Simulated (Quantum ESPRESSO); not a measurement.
Wanted: the native input for a Quantum ESPRESSO 7.5 run.

```
Task                : single point
Functional          : PBE
Potentials or basis : SSSP 1.3 efficiency PBE
Cutoff              : 748 eV
Density cutoff      : 5987 eV
k mesh              : 6 × 6 × 6
Occupations         : fermi-dirac, width 0.05 eV
Spin                : no spin polarisation
Mixing beta         : 0.5
Most SCF iterations : 120
SCF threshold       : 1e-09 Ry
```

Crystal: Ti3S2.

```xyz
5
Lattice="2.7131 1.5664 3.2376 -2.7131 1.5664 3.2376 0.0000 -3.1328 3.2376" Properties=species:S:1:pos:R:3 pbc="T T T"
Ti   -0.8233    1.5400    3.5491
Ti    1.8709   -0.0374    3.5491
Ti   -0.8422   -1.5820    3.5491
S    -0.1027    0.0397    7.6154
S    -0.1027    0.0397    1.1630
```

The cell comes from a database or a generator and needn't be the stable form of this composition.

These files were run (other wordings do the same):

pw.in

```
&CONTROL
  calculation = 'scf'
  prefix = 'pwscf'
  outdir = './tmp'
  pseudo_dir = './pseudo'
  tprnfor = .true.
  tstress = .true.
  disk_io = 'low'
/
&SYSTEM
  ibrav = 0
  nat = 5
  ntyp = 2
  ecutwfc = 55
  ecutrho = 440
  nbnd = 33
  occupations = 'smearing'
  smearing = 'fd'
  degauss = 0.00367493
/
&ELECTRONS
  conv_thr = 1d-09
  electron_maxstep = 120
  mixing_beta = 0.5
/
ATOMIC_SPECIES
Ti    47.8670 ti_pbe_v1.4.uspp.F.UPF
S     32.0600 s_pbe_v1.4.uspp.F.UPF
CELL_PARAMETERS angstrom
   2.7131139200    1.5664170500    3.2376184000
  -2.7131139200    1.5664170500    3.2376184000
   0.0000000000   -3.1328341100    3.2376184000
ATOMIC_POSITIONS crystal
Ti     0.3775216700    0.6809847200    0.0376980200
Ti     0.7062116700    0.0166397200    0.3733530200
Ti     0.0418666700    0.3522947200    0.7020430200
S      0.7693609900    0.8072014200    0.7756139700
S      0.1050389900    0.1428794200    0.1112919700
K_POINTS automatic
6 6 6 0 0 0
```

pp_density.in

```
&INPUTPP
  prefix = 'pwscf'
  outdir = './tmp'
  filplot = 'density.dat'
  plot_num = 0
/
&PLOT
  nfile = 1
  filepp(1) = 'density.dat'
  iflag = 3
  output_format = 6
  fileout = 'density.cube'
/
```

pp_potential.in

```
&INPUTPP
  prefix = 'pwscf'
  outdir = './tmp'
  filplot = 'potential.dat'
  plot_num = 11
/
&PLOT
  nfile = 1
  filepp(1) = 'potential.dat'
  iflag = 3
  output_format = 6
  fileout = 'potential.cube'
/
```

Potentials or basis: SSSP 1.3 efficiency PBE.

Command:

```bash
$ OMP_NUM_THREADS=1 pw.x -in pw.in > pw.out
$ OMP_NUM_THREADS=1 pp.x -in pp_density.in > pp_density.out
$ OMP_NUM_THREADS=1 pp.x -in pp_potential.in > pp_potential.out
```

Results of the run:

| Property | Result |
| --- | --- |
| Pressure | 45.5 GPa |
| Largest force | 11.917 eV/Å |
| Band gap on the k mesh | none (metal or under the smearing width) |

Caveat: the pressure on the cell as given is tens of GPa; forces of over 1 eV/Å show positions far from the minimum, so gaps and moduli don't describe the material at rest.

Wall time 3.8 min on 1 thread of AMD EPYC 9R14 (Zen 4), with other jobs on the host, peak memory 0.55 GiB.
